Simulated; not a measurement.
# LaGa2: stress in a strained cell

LaGa2 is deformed so: equal xx and yy strain of +1 %. What stress and forces result, by LAPW, PAW and all-electron datasets made for the crystal?

Method: DFT PBEsol, scalar-relativistic.

## 1. The structure to begin with

The structure is hexagonal, space group P6/mmm (No. 191). The conventional cell has a = 4.309 Å, b = 4.309 Å, c = 4.425 Å, α = 90.00°, β = 90.00°, γ = 120.00°. La (site symmetry 6/mmm) has 12 Ga at 3.33 Å in its first shell of neighbours. Ga (site symmetry -6m2) is surrounded by 3 Ga at 2.49 Å.

Structure file:

```cif
data_structure
_symmetry_space_group_name_H-M 'P 1'
_symmetry_Int_Tables_number 1
_cell_length_a 4.3092
_cell_length_b 4.3092
_cell_length_c 4.4251
_cell_angle_alpha 90.000
_cell_angle_beta 90.000
_cell_angle_gamma 120.000
_cell_volume 71.16
loop_
_atom_site_label
_atom_site_type_symbol
_atom_site_fract_x
_atom_site_fract_y
_atom_site_fract_z
_atom_site_occupancy
La1 La 0.00000 0.00000 0.00000 1
Ga1 Ga 0.66667 0.33333 0.50000 1
Ga2 Ga 0.33333 0.66667 0.50000 1
```

Atoms are numbered in the order of the input: La1, Ga2, Ga3.

## 2. The deformed structure

Space group P6/mmm before, P6/mmm after.

## 3. Full-potential LAPW

input.yaml

```yaml
crystal:
  lattice:
    - [4.3522934563, 0.0, 0.0]
    - [-2.1761467282, 3.7691966979, 0.0]
    - [0.0, 0.0, 4.4251]
  atoms:
    - { symbol: La, position: [0.0, 0.0, 0.0] }
    - { symbol: Ga, position: [0.6666666667, 0.3333333333, 0.5] }
    - { symbol: Ga, position: [0.3333333333, 0.6666666667, 0.5] }
kpoints:
  mp_grid: { grid: [11, 11, 9] }
  band_path:
    path:
      - [0.0, 0.0, 0.0]
      - [0.5, 0.0, 0.0]
      - [0.3333333333, 0.3333333333, 0.0]
      - [0.0, 0.0, 0.0]
      - [0.0, 0.0, 0.5]
      - [0.5, 0.0, 0.5]
      - [0.3333333333, 0.3333333333, 0.5]
      - [0.0, 0.0, 0.5]
      - [0.5, 0.0, 0.5]
    npoints: 5
scf:
  occupations: { method: fermi_dirac, width: 0.05 }
hamiltonian:
  xc: pbesol
  pseudopotentials: { kind: all_electron, lapw: { basis_error: 0.0005 } }
output:
  forces: true
  stress: true
  eigenvalues: true
```

Launch:

```
> dft run input.yaml --threads 1 --pin off --max-ram 4096MiB --backend cpu --events-out ev --progress --plain --runs-dir out
```

Output (excerpt; [...] marks lines left out):

```text
LAPW: plane waves up to 9.254 Å⁻¹, error target 5.0e-4 eV per atom; small_component_spin mean_spin; Ga in spheres of 1.256 Å, 21 of its electrons in bands, Dirac shells []; La in spheres of 1.256 Å, 29 of its electrons in bands, Dirac shells []
[...]
Pseudopotentials: kind: all_electron
Pseudopotential: La, LAPW, valence charge 29, Koelling and Harmon's equation, gaussian nucleus
Pseudopotential: Ga, LAPW, valence charge 21, Koelling and Harmon's equation, gaussian nucleus
Functional definition: PBEsol
[...]
Crystal: 3 atoms, lattice volume = 72.592 Å³
Basis set: ecut = 326.2920655804998 eV, 961 PW (Γ), exchange–correlation at level 2
Bands: 43, of which v1, the nominal top of the filled ones, is band 36 counted from 1 (35 counted from 0)
Symmetry: 24 space group operations
Space group: P6/mmm (ITA 191), of the structure as read, at distance tolerance 4.2e-5 Å
k-points: 80 of 1089
[...]
SCF iter   1: F=—  HF=-336741.785777 eV  |F-HF|=—  |Δ(HF+E_count)|=         —  Δρ=1.41e-2  dr2=1.30e-1  ethr=1.83e-4  ⟨swp⟩=2.9  Hψ=22782  notcnv=0
[...]
SCF iter   9: F=-336741.630097 eV  HF=-336741.630097 eV  |F-HF|=2.58e-8  |Δ(HF+E_count)|=   3.61e-7  Δρ=3.90e-6  dr2=2.78e-8  ethr=9.77e-10  ⟨swp⟩=2.9  Hψ=10158  notcnv=0
[...]
NSCF: frozen V_eff on 41 k-points
SCF converged after 9 iterations
Free energy (F): -336741.630097 eV
[...]
E sigma→0 (E₀):  -336741.623446 eV
Entropy (-TS):   -0.013301 eV (-4.434 meV/atom)
Fermi energy:    12.719194 eV
[...]
--- Forces (eV/Å), atoms counted from 1 ---
  atom   1  La     0.00000000     0.00000000     0.00000000
  atom   2  Ga    -0.00000000     0.00000000     0.00000000
  atom   3  Ga    -0.00000000    -0.00000000     0.00000000
[...]
--- Stress (GPa, compression-positive) ---
       -3.779008      -0.000000       0.000000
       -0.000000      -3.779008       0.000000
        0.000000       0.000000      -2.241248
  P = ⅓ Tr σ = -3.2664 GPa (-32.664 kbar)
--- Band table (eV; the first three rows and the last of 80) ---
[...]
```

Wall time 1.7 min (1 thread of Arm Neoverse V1, shared host); peak memory 0.76 GiB.

In short: pressure -3.27 GPa; no gap.

## 4. Frozen-core PAW

input.yaml

```yaml
crystal:
  lattice:
    - [4.3522934563, 0.0, 0.0]
    - [-2.1761467282, 3.7691966979, 0.0]
    - [0.0, 0.0, 4.4251]
  atoms:
    - { symbol: La, position: [0.0, 0.0, 0.0] }
    - { symbol: Ga, position: [0.6666666667, 0.3333333333, 0.5] }
    - { symbol: Ga, position: [0.3333333333, 0.6666666667, 0.5] }
kpoints:
  mp_grid: { grid: [11, 11, 9] }
scf:
  occupations: { method: fermi_dirac, width: 0.05 }
hamiltonian:
  xc: pbesol
  pseudopotentials: { kind: paw }
output:
  forces: true
  stress: true
  eigenvalues: true
  efg: { contact_densities: true }
  write_density: true
  write_potential: true
  elf: true
  volumetric_format: npy
```

Launch:

```
> dft run input.yaml --threads 1 --pin off --max-ram 4096MiB --backend cpu --events-out ev --progress --plain --runs-dir out
```

Output:

```text
La: output.efg is read without spin–orbit coupling, which moves field gradients at and beside such atoms by some per cent and up to a factor of two; PAW files take it under magnetization.noncollinear and magnetization.spin_orbit
Engine: dft
Pseudopotentials: kind: paw
Pseudopotential: La, paw, valence charge 11, recommended cutoff 420 eV (normal)
Pseudopotential: Ga, paw, valence charge 13, recommended cutoff 420 eV (normal)
[... 1 set-up line as earlier in the session ...]
  exchange = pbesol_x
  correlation = pbesol_c
Crystal: 3 atoms, lattice volume = 72.592 Å³
Basis set: ecut = 420 eV, 1461 PW (Γ), exchange–correlation on 60×60×60 points (8 copies of the dense FFT grid, shifted against one another)
Bands: 23, of which v1, the nominal top of the filled ones, is band 19 counted from 1 (18 counted from 0)
[... 2 set-up lines as earlier in the session ...]
k-points: 80 of 1089
Non-local potential: La, projectors of the file, l = 0: 3, l = 1: 2, l = 2: 2, l = 3: 3
Non-local potential: Ga, projectors of the file, l = 0: 2, l = 1: 2, l = 2: 3, l = 3: 1
PAW form: soft (Blöchl's): semilocal exchange-correlation on the pseudo side does not see the compensation charge
PAW frozen core: La, regenerated for the run's functional, and the local potential with it (the file was generated under x = pbe(κ = 0.804, μ = 0.2195149727645171), c = pbe(β = 0.06672455060314922))
PAW frozen core: Ga, regenerated for the run's functional, and the local potential with it (the file was generated under x = pbe(κ = 0.804, μ = 0.2195149727645171), c = pbe(β = 0.06672455060314922))
PAW one-centre angular grid: La, 590 points (default); XC on 64 Gauss nodes
PAW one-centre angular grid: Ga, 590 points (default); XC on 64 Gauss nodes
Initial density: superposition of atomic densities (neutral atoms: chi_scale 0, normalization atom), corrected by the library's trained network
Initial wavefunctions: pseudopotential atomic-orbital guess
Functional: x = pbesol(κ = 0.804, μ = 0.12345679012345678), c = pbesol(β = 0.046)
SCF iter   1: F=—  HF=-13649.810289 eV  |F-HF|=—  |Δ(HF+E_count)|=         —  Δρ=2.76e-3  dr2=4.86e-3  ethr=1.77e-3  ⟨swp⟩=5.3  Hψ=7392  notcnv=0
preconditioner: auto → Kerker (q_TF=auto, 2.438 Å⁻¹)  [metal: Δε(μ)=0.026 eV  Ē_g=13.421 eV  σ=0.050 eV  W_gap=0.13  n_scr=20 (ndim 8)  ℏωp=25.8 eV  f_vac=0.000  D(μ)=1.59/eV (n_scr^D=8)]
SCF iter   2: F=—  HF=-13649.808098 eV  |F-HF|=—  |Δ(HF+E_count)|=   2.19e-3  Δρ=1.48e-3  dr2=1.96e-3  ethr=1.31e-5  ⟨swp⟩=2.4  Hψ=3884  notcnv=0
SCF iter   3: F=—  HF=-13649.807627 eV  |F-HF|=—  |Δ(HF+E_count)|=   4.71e-4  Δρ=4.25e-4  dr2=1.13e-4  ethr=5.30e-6  ⟨swp⟩=2.0  Hψ=2229  notcnv=0
SCF iter   4: F=—  HF=-13649.807537 eV  |F-HF|=—  |Δ(HF+E_count)|=   8.97e-5  Δρ=2.16e-4  dr2=1.85e-5  ethr=3.05e-7  ⟨swp⟩=2.0  Hψ=3011  notcnv=0
SCF iter   5: F=—  HF=-13649.807539 eV  |F-HF|=—  |Δ(HF+E_count)|=   2.04e-6  Δρ=6.42e-5  dr2=1.97e-6  ethr=5.00e-8  ⟨swp⟩=2.0  Hψ=2998  notcnv=0
SCF iter   6: F=—  HF=-13649.807538 eV  |F-HF|=—  |Δ(HF+E_count)|=   1.20e-6  Δρ=2.99e-5  dr2=3.93e-7  ethr=5.31e-9  ⟨swp⟩=2.0  Hψ=2663  notcnv=0
SCF iter   7: F=-13649.807538 eV  HF=-13649.807538 eV  |F-HF|=2.04e-8  |Δ(HF+E_count)|=   1.62e-7  Δρ=5.06e-6  dr2=1.44e-8  ethr=2.70e-10  ⟨swp⟩=9.8  Hψ=13434  notcnv=0
SCF 1 converged in 7 iterations: F = -13649.807538 eV  dr2 = 1.44e-8
SCF converged after 7 iterations
Free energy (F): -13649.807538 eV
Harris-Foulkes:  -13649.807538 eV  (|F-HF|=2.04e-8)
Internal energy: -13649.794217 eV  (E = F + TS)
E sigma→0 (E₀):  -13649.800877 eV
Entropy (-TS):   -0.013321 eV (-4.440 meV/atom)
Fermi energy:    10.105334 eV
--- Per-component energies (eV) ---
  E_band       = -102.201707
  E_kinetic    = 422.802870
  E_local      = -4410.167073  (includes V_loc(G=0)·N_el)
  E_nonlocal   = 943.729098
  E_hartree    = 2042.685342
  E_xc         = -276.141834
  E_vxc        = -264.305705  (∫ρ·V_xc dr)
  E_paw        = -9222.857524  (= ΣΔE_a)
  E_vpaw       = -879.639123  (= ΣTr[D̂ρ^β])
  E_aug_tail   = -0.000241  (compensation charges beyond the density's cutoff)
  E_ewald      = -3151.740321
  E_core_change = 1.895465  (= ΣΔE_core)
  E_smearing   = -0.013321  (= −TS)
  E_closure    = -0.000000  (closes the sum)
  Σ components = -13649.807538   (vs F -13649.807538, Δ=0.00e0)
--- Forces (eV/Å), atoms counted from 1 ---
  atom   1  La     0.00000000     0.00000000     0.00000000
  atom   2  Ga    -0.00000000     0.00000000     0.00000000
  atom   3  Ga     0.00000000    -0.00000000     0.00000000
  max |Σ_I F_I| component: 3.70e-17 eV/Å
--- Stress (GPa, compression-positive) ---
       -3.809561       0.000000       0.000000
        0.000000      -3.809561       0.000000
        0.000000       0.000000      -2.274037
  P = ⅓ Tr σ = -3.2977 GPa (-32.977 kbar)
--- PAW observables at the nuclei: V_zz in 10²¹ V/m², potentials from the cell's mean, atoms counted from 1 ---
  atom   1  La V_zz =    +3.648012   η = 0.0000   by run symmetry: allowed
            electrostatic potential = -9875.003224 V   contact ρ = 2244022.076850 e/Å³
  atom   2  Ga V_zz =    -0.575285   η = 0.0000   by run symmetry: allowed
            electrostatic potential = -4134.529976 V   contact ρ = 187053.773018 e/Å³
  atom   3  Ga V_zz =    -0.575285   η = 0.0000   by run symmetry: allowed
            electrostatic potential = -4134.529976 V   contact ρ = 187053.773018 e/Å³
--- Band table (eV; the first three rows and the last of 80) ---
  k-point 0: bands = ["-22.4001", "-6.0885", "-5.9331", "-5.9331", "-4.3455", "-4.2906", "-4.2906", "-4.2521", "-4.2521", "-4.1085", "-4.1085", "-4.0396", "-4.0396", "-3.9934", "1.2258", "9.4447", "9.4447", "9.8827", "10.1269", "10.4017", "11.9018", "11.9018", "12.1383"]
  k-point 1: bands = ["-22.3988", "-6.1261", "-5.9306", "-5.9306", "-4.3427", "-4.2906", "-4.2906", "-4.2527", "-4.2527", "-4.1132", "-4.1132", "-4.0350", "-4.0350", "-3.9924", "1.3366", "9.1587", "9.5207", "9.5207", "10.4709", "10.6584", "11.8404", "11.8404", "12.1292"]
  k-point 2: bands = ["-22.3957", "-6.2183", "-5.9241", "-5.9241", "-4.3362", "-4.2904", "-4.2904", "-4.2544", "-4.2544", "-4.1234", "-4.1234", "-4.0254", "-4.0254", "-3.9899", "1.6330", "8.2126", "9.7394", "9.7394", "10.6746", "11.2290", "11.6060", "11.6060", "12.0943"]
  k-point 79: bands = ["-22.3663", "-6.2580", "-6.1576", "-6.1040", "-4.4863", "-4.3520", "-4.3264", "-4.2894", "-4.1305", "-4.1072", "-4.0201", "-4.0086", "-4.0021", "-3.8622", "3.6623", "4.2719", "8.2783", "9.4421", "9.6001", "12.0071", "12.0355", "12.1381", "12.1542"]
```

Run time: 14 s. Hardware: 1 thread of Arm Neoverse V1, shared host; peak memory 0.49 GiB.

Read from it: pressure -3.30 GPa; no gap; Vzz La1 3.65 (η = 0.00), Ga2 -0.58 (η = 0.00) (10²¹ V/m²).

Density in a lattice plane of the grid's cell (edges 4.35 and 4.35 Å, at 0.500 of the third edge), which holds Ga.

Ten even steps from ' ' (0.06 e/Å³) to '@' (37.37 e/Å³):
```
                                                
                                                
                                                
                  ....                          
              ..--==--..                        
            ::++%%%%==..                        
          ..==%%@@**::                          
          ..--++==::                            
            ......                              
                                                
                                ......          
                              ::==++--..        
                            ::**@@%%==..        
                          ..==%%%%++::          
                          ..--==--..            
                            ....                
                                                
                                                
                                                
                                                
```
Columns run along the first of these edges and rows up along the second, over one cell in 24 and 20 even steps from the bottom left corner. Atoms in the plane (fractional): Ga at (0.67, 0.33), Ga at (0.33, 0.67).

ELF in the same plane.

Values, 12 rows by 12 columns:
```
0.14 0.21 0.34 0.41 0.36 0.34 0.34 0.37 0.42 0.34 0.21 0.14
0.25 0.34 0.36 0.30 0.23 0.18 0.24 0.29 0.37 0.34 0.25 0.21
0.39 0.41 0.30 0.18 0.05 0.05 0.19 0.29 0.41 0.39 0.34 0.34
0.50 0.36 0.23 0.05 0.19 0.03 0.23 0.37 0.49 0.41 0.37 0.42
0.53 0.34 0.18 0.05 0.03 0.18 0.34 0.51 0.37 0.29 0.29 0.37
0.52 0.34 0.24 0.19 0.23 0.34 0.53 0.34 0.23 0.19 0.24 0.34
0.53 0.37 0.29 0.29 0.37 0.51 0.34 0.18 0.03 0.05 0.18 0.34
0.50 0.42 0.37 0.41 0.49 0.37 0.23 0.03 0.19 0.05 0.23 0.36
0.39 0.34 0.34 0.39 0.41 0.29 0.19 0.05 0.05 0.18 0.30 0.41
0.25 0.21 0.25 0.34 0.37 0.29 0.24 0.18 0.23 0.30 0.36 0.34
0.14 0.14 0.21 0.34 0.42 0.37 0.34 0.34 0.36 0.41 0.34 0.21
0.11 0.14 0.25 0.39 0.50 0.53 0.52 0.53 0.50 0.39 0.25 0.14
```
Columns run along the first of these edges and rows up along the second, over one cell in 12 and 12 even steps from the bottom left corner. Atoms in the plane (fractional): Ga at (0.67, 0.33), Ga at (0.33, 0.67).

Both are smooth fields of the valence electrons: close to the nuclei they are not physical.

Maxima of ELF outside the ion cores: 0.58 between the atoms, 1.4 Å from Ga; 0.54 beside Ga, off the lines to its neighbours, 1.5 Å from Ga.

## 5. Datasets made for this crystal

Changes to input.yaml since step 4:

```diff
@@ -15,3 +15,3 @@
   xc: pbesol
-  pseudopotentials: { kind: paw }
+  pseudopotentials: { kind: all_electron, datasets: crystal }
 output:
@@ -21,5 +21 @@
   efg: { contact_densities: true }
-  write_density: true
-  write_potential: true
-  elf: true
-  volumetric_format: npy
```

Launch:

```
> dft run input.yaml --threads 1 --pin off --max-ram 4096MiB --backend cpu --events-out ev --progress --plain --runs-dir out
```

Output (excerpt; [...] marks lines left out):

```text
[...]
La: output.efg is read without spin–orbit coupling, which moves field gradients at and beside such atoms by some per cent and up to a factor of two; PAW files take it under magnetization.noncollinear and magnetization.spin_orbit
[...]
[... 1 set-up line as earlier in the session ...]
Pseudopotential: La, paw, valence charge 11, recommended cutoff 280 eV (normal), Koelling and Harmon's equation, gaussian nucleus
Pseudopotential: Ga, paw, valence charge 13, recommended cutoff 280 eV (normal), Koelling and Harmon's equation, gaussian nucleus
[... 1 set-up line as earlier in the session ...]
[...]
Crystal: 3 atoms, lattice volume = 72.592 Å³
Basis set: ecut = 280 eV, 763 PW (Γ), exchange–correlation on 48×48×50 points (8 copies of the dense FFT grid, shifted against one another)
Bands: 23, of which v1, the nominal top of the filled ones, is band 19 counted from 1 (18 counted from 0)
[...]
  atom   2  Ga    -0.00000000     0.00000000     0.00000000
  atom   3  Ga     0.00000000    -0.00000000     0.00000000
[...]
--- Stress (GPa, compression-positive) ---
       -3.778566       0.000000       0.000000
       -0.000000      -3.778566       0.000000
        0.000000       0.000000      -2.243491
  P = ⅓ Tr σ = -3.2669 GPa (-32.669 kbar)
--- PAW observables at the nuclei: V_zz in 10²¹ V/m², potentials from the cell's mean, atoms counted from 1 ---
  atom   1  La V_zz =    +3.664088   η = 0.0000   by run symmetry: allowed
            electrostatic potential = -9872.921148 V   contact ρ = 2243570.502761 e/Å³
  atom   2  Ga V_zz =    -0.551093   η = 0.0000   by run symmetry: allowed
            electrostatic potential = -4132.931836 V   contact ρ = 187121.790277 e/Å³
  atom   3  Ga V_zz =    -0.551093   η = 0.0000   by run symmetry: allowed
            electrostatic potential = -4132.931836 V   contact ρ = 187121.790277 e/Å³
--- Band table (eV; the first three rows and the last of 80) ---
[... band rows left out ...]
[...]
```

It took 26 s on 1 thread of Arm Neoverse V1, shared host; peak memory 0.68 GiB.

In short: pressure -3.27 GPa; no gap; Vzz La1 3.66 (η = 0.00), Ga2 -0.55 (η = 0.00) (10²¹ V/m²).

## 6. Stress and forces compared

Stress (GPa, compression positive):

```
          method     xx     yy     zz    yz    xz    xy
            LAPW  -3.78  -3.78  -2.24  0.00  0.00  0.00
             PAW  -3.81  -3.81  -2.27  0.00  0.00  0.00
crystal datasets  -3.78  -3.78  -2.24  0.00  0.00  0.00
```

```
          method  pressure (GPa)  Vzz La1 (10²¹ V/m²)  Vzz Ga2 (10²¹ V/m²)  SCF cycles, by the record's count
            LAPW           -3.27                    –                    –                                  9
             PAW           -3.30                 3.65                -0.58                                  7
crystal datasets           -3.27                 3.66                -0.55                                  8
```

## 7. What came out

| quantity | value |
| --- | --- |
| pressure | LAPW -3.27, PAW -3.30, crystal datasets -3.27 GPa |
| largest shear or deviatoric stress (LAPW) | 1.03 GPa |

What this shows: The largest part of the stress beyond the pressure is 1.03 GPa in size, in the zz component; the atoms are carried along and not relaxed. No run of the undeformed cell stands beside it, so pressure and stress hold what the given cell had before the change, as far as its symmetry allows. PAW: stress within 0.04 GPa of LAPW. Crystal datasets: stress within 0.01 GPa of LAPW. Spin-orbit coupling is left out, though the cell holds La; in elements this heavy it can shift bands and gaps by tenths of an eV.
